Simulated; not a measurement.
# C₂H₇NSi: one molecule under many settings

How do the results and run time of C₂H₇NSi respond when the settings are drawn wide?

Program: an electronic-structure code, Gaussian basis. Level of theory: the settings change from run to run. These are calculated values, not measurements.

## 1. The geometry

The geometry comes from an earlier relaxation with PBE0-D4 in a triple-zeta def2 set; it is a stationary point, not always the lowest conformer.

SMILES `CN(C)[SiH]`, 11 atoms, charge 0, spin multiplicity 1.

Atoms are counted from 1 here; the program's logs count them from 0.

Bond lengths: C1–N2 1.450 Å, C1–H5 1.091 Å, C1–H6 1.097 Å, C1–H7 1.097 Å, N2–C3 1.447 Å, N2–Si4 1.712 Å, C3–H8 1.097 Å, C3–H9 1.088 Å, C3–H10 1.097 Å, Si4–H11 1.532 Å. Angles: N2–C1–H5 110.2°, N2–C1–H6 110.9°, N2–C1–H7 110.9°, H5–C1–H6 108.5°, H5–C1–H7 108.5°, H6–C1–H7 107.7°, C1–N2–C3 112.0°, C1–N2–Si4 119.7°, C3–N2–Si4 128.3°, N2–C3–H8 110.7°, N2–C3–H9 110.1°, N2–C3–H10 110.8°, H8–C3–H9 108.9°, H8–C3–H10 107.4°, H9–C3–H10 108.9°, N2–Si4–H11 94.7°.

## 2. wB97X/x2c-TZVPPall

Options: atoms shaken by 0.08 Å, density fitting with def2-universal-jkfit.

in.yaml reads:

```yaml
crystal:
  periodic: [false, false, false]
  atoms:
    - {symbol: C, position_ang: [-0.415964, 1.299208, -0.337983]}
    - {symbol: N, position_ang: [-0.048653, -0.124154, -0.408621]}
    - {symbol: C, position_ang: [0.496961, -0.567964, 0.862140]}
    - {symbol: Si, position_ang: [-0.662805, -1.236520, -1.699021]}
    - {symbol: H, position_ang: [-0.925667, 1.571442, -1.137518]}
    - {symbol: H, position_ang: [0.292189, 1.771180, -0.324533]}
    - {symbol: H, position_ang: [-1.100518, 1.504275, 0.483096]}
    - {symbol: H, position_ang: [1.266908, -0.023195, 1.200571]}
    - {symbol: H, position_ang: [0.727729, -1.557460, 0.953558]}
    - {symbol: H, position_ang: [-0.084253, -0.436022, 1.787136]}
    - {symbol: H, position_ang: [-0.031754, -2.554557, -1.289632]}
basis:
  gaussian: {orbitals: x2c-TZVPPall, fitting: {mean_field: def2-universal-jkfit}}
hamiltonian: {xc: {name: wB97X}}
output: {forces: true}
```

Command:

```console
dft run in.yaml --threads 4 --pin off --events-out ev --progress --plain --max-ram 10444MiB
```

Log (excerpt; [...] marks lines left out):

```text
Functional definition: wB97X
  name "wB97X"
  cite "Chai & Head-Gordon, J. Chem. Phys. 128, 084106 (2008) doi:10.1063/1.2834918"
  cite "Becke, J. Chem. Phys. 107, 8554 (1997) doi:10.1063/1.475007"
[...]
  # The coefficients of nought are those of the uniform gas.
[...]
      + exact_x_lr(omega)
[...]
      + integral(e_c_pw_opposite_spin*poly(b97_u_opposite, 1, cos1, cos2, cos3, cos4))
481 factors; integrals over basis functions are off by at most 1.1e0 eV
481 factors; integrals over basis functions are off by at most 3.1e-6 eV
[...]
mean field -11571.03516781 eV, -425.2276992877 hartree, gradient 3.3e-5 eV, S^2 0.000000; 0 other end points of the search recorded, 0 dependent functions left out
[...]
reference -11571.03513417 eV, -425.2276980513 hartree; 20, 20 occupied and 213, 213 virtual orbitals, 481 factors
Total energy: -11571.03513417 eV, -425.2276980513 hartree
Relativity: scalar
Atom 0 at    -0.415964     1.299208    -0.337983 Å, force   -11.509019   -10.601589     2.289315 eV/Å
Atom 1 at    -0.048653    -0.124154    -0.408621 Å, force    -1.212636    -1.791229    -0.249996 eV/Å
Atom 2 at     0.496961    -0.567964     0.862140 Å, force    -2.797883     0.584300     0.190350 eV/Å
Atom 3 at    -0.662805    -1.236520    -1.699021 Å, force     0.489293     1.839698     0.894686 eV/Å
Atom 4 at    -0.925667     1.571442    -1.137518 Å, force    -2.445846     0.967636    -4.066589 eV/Å
Atom 5 at     0.292189     1.771180    -0.324533 Å, force    13.912708     9.355623     0.897143 eV/Å
Atom 6 at    -1.100518     1.504275     0.483096 Å, force     0.248907    -0.067173     0.452522 eV/Å
Atom 7 at     1.266908    -0.023195     1.200571 Å, force     3.706217     2.155478     0.338978 eV/Å
Atom 8 at     0.727729    -1.557460     0.953558 Å, force     0.841495    -2.805397    -0.665424 eV/Å
Atom 9 at    -0.084253    -0.436022     1.787136 Å, force    -1.398876     0.237723    -0.568981 eV/Å
Atom 10 at    -0.031754    -2.554557    -1.289632 Å, force     0.165641     0.124929     0.487996 eV/Å
Dipole moment:     0.094754     0.188621     0.356630 e Å
```

It took 4.3 s on 4 threads of Arm Neoverse V2, shared host.

Largest force 16.790 eV/Å, dipole 1.99 D.

## 3. PBE0-DH/aug-cc-pVTZ

This run has the search for lower states set to full.

in.yaml reads:

```yaml
crystal:
  periodic: [false, false, false]
  atoms:
    - {symbol: C, position_ang: [-0.415510, 1.269384, -0.336511]}
    - {symbol: N, position_ang: [-0.117325, -0.149471, -0.341560]}
    - {symbol: C, position_ang: [0.522364, -0.574233, 0.885062]}
    - {symbol: Si, position_ang: [-0.528985, -1.098065, -1.706576]}
    - {symbol: H, position_ang: [-0.896742, 1.555690, -1.272921]}
    - {symbol: H, position_ang: [0.500100, 1.861441, -0.219888]}
    - {symbol: H, position_ang: [-1.085994, 1.525612, 0.492510]}
    - {symbol: H, position_ang: [1.462799, -0.031224, 1.041133]}
    - {symbol: H, position_ang: [0.733650, -1.640785, 0.847247]}
    - {symbol: H, position_ang: [-0.121100, -0.370167, 1.749908]}
    - {symbol: H, position_ang: [0.012045, -2.405283, -1.117705]}
basis:
  gaussian: {orbitals: aug-cc-pVTZ}
hamiltonian: {xc: {name: PBE0-DH}}
scf: {lower_state_search: full}
output: {forces: true}
```

Launched as before.

Log (excerpt; [...] marks lines left out):

```text
Functional definition: PBE0-DH
  name "PBE0-DH"
  cite "Brémond & Adamo, J. Chem. Phys. 135, 024106 (2011) doi:10.1063/1.3604569"
  cite "Perdew, Burke & Ernzerhof, Phys. Rev. Lett. 77, 3865 (1996) doi:10.1103/PhysRevLett.77.3865"
[...]
1953 factors; integrals over basis functions are off by at most 9.0e-4 eV
[...]
mean field -11545.52991847 eV, -424.2903986624 hartree, gradient 9.0e-6 eV, S^2 0.000000; 0 other end points of the search recorded, 0 dependent functions left out
8 core orbitals not correlated: weight in the atoms' cores, before any rotation towards them, 1.000 or more for the frozen orbitals, at most 0.000 for the correlated occupied ones
reference -11545.52995302 eV, -424.2903999321 hartree; 12, 12 occupied and 329, 329 virtual orbitals, 1953 factors
second order -23.04518364 eV of doubles, -0.00000000 eV of singles
[...]
Atom 1 at    -0.117325    -0.149471    -0.341560 Å, force     0.008905     0.071509     0.054987 eV/Å
Atom 2 at     0.522364    -0.574233     0.885062 Å, force     0.025646     0.002198     0.057355 eV/Å
Atom 3 at    -0.528985    -1.098065    -1.706576 Å, force     0.045643    -0.046624     0.078809 eV/Å
Atom 4 at    -0.896742     1.555690    -1.272921 Å, force     0.062370    -0.037774     0.120725 eV/Å
Atom 5 at     0.500100     1.861441    -0.219888 Å, force    -0.120177    -0.091843    -0.017848 eV/Å
Atom 6 at    -1.085994     1.525612     0.492510 Å, force     0.090766    -0.047274    -0.112791 eV/Å
Atom 7 at     1.462799    -0.031224     1.041133 Å, force    -0.131951    -0.071288    -0.036271 eV/Å
Atom 8 at     0.733650    -1.640785     0.847247 Å, force    -0.028283     0.131936     0.000693 eV/Å
Atom 9 at    -0.121100    -0.370167     1.749908 Å, force     0.078525    -0.025547    -0.130372 eV/Å
Atom 10 at     0.012045    -2.405283    -1.117705 Å, force    -0.027154     0.052148    -0.035903 eV/Å
Dipole moment:     0.125549     0.223290     0.385496 e Å
```

It took 25 s on 4 threads of Arm Neoverse V2, shared host; peak memory 1.6 GiB.

Largest force 0.154 eV/Å, dipole 2.22 D.

## 4. PBEsol/6-31G

This run has high accuracy.

in.yaml: that of step 3 with these lines changed.

```diff
@@ -15,5 +15,5 @@
 basis:
-  gaussian: {orbitals: aug-cc-pVTZ}
-hamiltonian: {xc: {name: PBE0-DH}}
-scf: {lower_state_search: full}
+  gaussian: {orbitals: 6-31G}
+hamiltonian: {xc: {name: PBEsol}}
+accuracy: high
 output: {forces: true}
```

The command is unchanged.

Log (excerpt; [...] marks lines left out):

```text
Functional definition: PBEsol
  name "PBEsol"
  cite "Perdew et al., Phys. Rev. Lett. 100, 136406 (2008) doi:10.1103/PhysRevLett.100.136406"
  cite "Perdew, Burke & Ernzerhof, Phys. Rev. Lett. 77, 3865 (1996) doi:10.1103/PhysRevLett.77.3865"
  parent pbesol
[...]
1473 factors; integrals over basis functions are off by at most 3.7e-9 eV
[...]
mean field -11513.85210471 eV, -423.1262604787 hartree, gradient 9.6e-8 eV, S^2 0.000000; 0 other end points of the search recorded, 0 dependent functions left out
[...]
reference -11513.85210756 eV, -423.1262605835 hartree; 20, 20 occupied and 34, 34 virtual orbitals, 1473 factors
Total energy: -11513.85210756 eV, -423.1262605835 hartree
Atom 0 at    -0.415510     1.269384    -0.336511 Å, force    -0.067808     0.249830    -0.032737 eV/Å
Atom 1 at    -0.117325    -0.149471    -0.341560 Å, force     0.331847     0.624070     1.035676 eV/Å
Atom 2 at     0.522364    -0.574233     0.885062 Å, force     0.079151    -0.082649     0.135926 eV/Å
Atom 3 at    -0.528985    -1.098065    -1.706576 Å, force    -0.747816    -0.496697    -1.901973 eV/Å
Atom 4 at    -0.896742     1.555690    -1.272921 Å, force    -0.190669     0.107038    -0.374395 eV/Å
Atom 5 at     0.500100     1.861441    -0.219888 Å, force     0.377175     0.234287     0.052396 eV/Å
Atom 6 at    -1.085994     1.525612     0.492510 Å, force    -0.269972     0.097182     0.342878 eV/Å
Atom 7 at     1.462799    -0.031224     1.041133 Å, force     0.388919     0.217154     0.066172 eV/Å
Atom 8 at     0.733650    -1.640785     0.847247 Å, force     0.091820    -0.463699    -0.015608 eV/Å
Atom 9 at    -0.121100    -0.370167     1.749908 Å, force    -0.262297     0.078565     0.357477 eV/Å
Atom 10 at     0.012045    -2.405283    -1.117705 Å, force     0.269650    -0.565082     0.334189 eV/Å
Dipole moment:     0.184688     0.275358     0.542013 e Å
```

Wall time 1.6 s (4 threads of Arm Neoverse V2, shared host).

Largest force 2.103 eV/Å, dipole 3.05 D.

## 5. CAM-B3LYP/6-31G

This run has charge +1, multiplicity 2, D3(BJ) with three-body dispersion.

in.yaml: that of step 4 with these lines changed.

```diff
@@ -16,4 +16,5 @@
   gaussian: {orbitals: 6-31G}
-hamiltonian: {xc: {name: PBEsol}}
-accuracy: high
+total_charge: 1
+magnetization: {spin_polarized: true, initial_magnetization: 1}
+hamiltonian: {xc: {name: CAM-B3LYP}, dispersion: d3bjatm}
 output: {forces: true}
```

Launched as before.

Log (excerpt; [...] marks lines left out):

```text
Functional definition: CAM-B3LYP
  name "CAM-B3LYP"
  cite "Yanai, Tew & Handy, Chem. Phys. Lett. 393, 51 (2004) doi:10.1016/j.cplett.2004.06.011"
  cite "Iikura, Tsuneda, Yanai & Hirao, J. Chem. Phys. 115, 3540 (2001) doi:10.1063/1.1383587"
  cite "Becke, Phys. Rev. A 38, 3098 (1988) doi:10.1103/PhysRevA.38.3098"
  cite "Lee, Yang & Parr, Phys. Rev. B 37, 785 (1988) doi:10.1103/PhysRevB.37.785"
  cite "Vosko, Wilk & Nusair, Can. J. Phys. 58, 1200 (1980) doi:10.1139/p80-159"
[...]
  # Exact exchange under (alpha + beta erf(omega r))/r, Becke's under what is left of 1/r.
[...]
750 factors; integrals over basis functions are off by at most 1.8e-4 eV
312 factors; integrals over basis functions are off by at most 6.1e-6 eV
[...]
mean field -11542.34783810 eV, -424.1734593659 hartree, gradient 6.4e-5 eV, S^2 0.770055; 4 other end points of the search recorded, 0 dependent functions left out
[...]
Atom 1 at    -0.117325    -0.149471    -0.341560 Å, force    -0.602362     0.806898    -0.958905 eV/Å
Atom 2 at     0.522364    -0.574233     0.885062 Å, force     0.419022    -0.721464     0.594750 eV/Å
Atom 3 at    -0.528985    -1.098065    -1.706576 Å, force     0.858381    -0.698876     1.582202 eV/Å
Atom 4 at    -0.896742     1.555690    -1.272921 Å, force    -0.036755     0.212148     0.018035 eV/Å
Atom 5 at     0.500100     1.861441    -0.219888 Å, force    -0.043054    -0.102793    -0.039354 eV/Å
Atom 6 at    -1.085994     1.525612     0.492510 Å, force     0.032530    -0.086936    -0.073392 eV/Å
Atom 7 at     1.462799    -0.031224     1.041133 Å, force    -0.058685    -0.045625    -0.195515 eV/Å
Atom 8 at     0.733650    -1.640785     0.847247 Å, force     0.111467    -0.148549     0.177958 eV/Å
Atom 9 at    -0.121100    -0.370167     1.749908 Å, force    -0.089018    -0.051125    -0.181528 eV/Å
Atom 10 at     0.012045    -2.405283    -1.117705 Å, force    -0.315111    -0.364340    -0.874441 eV/Å
Dipole moment:    -0.118343    -0.237817    -0.375674 e Å
```

Run time: 1.7 s. Hardware: 4 threads of Arm Neoverse V2, shared host.

Largest force 1.931 eV/Å, ⟨S²⟩ 0.770.

## 6. r2SCAN50/aug-cc-pVTZ

Set apart from the defaults: a grid of angular degree 47, the search for lower states set to off.

in.yaml: that of step 5 with these lines changed.

```diff
@@ -15,6 +15,4 @@
 basis:
-  gaussian: {orbitals: 6-31G}
-total_charge: 1
-magnetization: {spin_polarized: true, initial_magnetization: 1}
-hamiltonian: {xc: {name: CAM-B3LYP}, dispersion: d3bjatm}
-output: {forces: true}
+  gaussian: {orbitals: aug-cc-pVTZ, final_grid: {core_spheres: 20, valence_spheres: 16, degree: 47}}
+hamiltonian: {xc: {name: r2SCAN50}}
+scf: {lower_state_search: off}
```

The command is unchanged.

Log (excerpt; [...] marks lines left out):

```text
Functional definition: r2SCAN50
  name "r2SCAN50"
  cite "Bursch, Neugebauer, Ehlert & Grimme, J. Chem. Phys. 156, 134105 (2022) doi:10.1063/5.0086040"
  cite "Furness, Kaplan, Ning, Perdew & Sun, J. Phys. Chem. Lett. 11, 8208 (2020) doi:10.1021/acs.jpclett.0c02405"
  cite "Furness, Kaplan, Ning, Perdew & Sun, J. Phys. Chem. Lett. 11, 9248 (2020) doi:10.1021/acs.jpclett.0c03077"
  parent r2scan
[...]
1510 factors; their error is unknown
[...]
mean field -11552.64439731 eV, -424.5518509374 hartree, gradient 4.4e-6 eV, S^2 0.000000; 0 other end points of the search recorded, 0 dependent functions left out
reference -11552.64441157 eV, -424.5518514617 hartree; 20, 20 occupied and 329, 329 virtual orbitals, 1510 factors
Total energy: -11552.64441157 eV, -424.5518514617 hartree
Checks for a lower state left out: stability, starts, cluster_reference, orbital_swaps, neighbouring_geometries, increment
```

Run time: 4.7 s. Hardware: 4 threads of Arm Neoverse V2, shared host; peak memory 0.84 GiB.

(Part 1 of 2 ends here.)
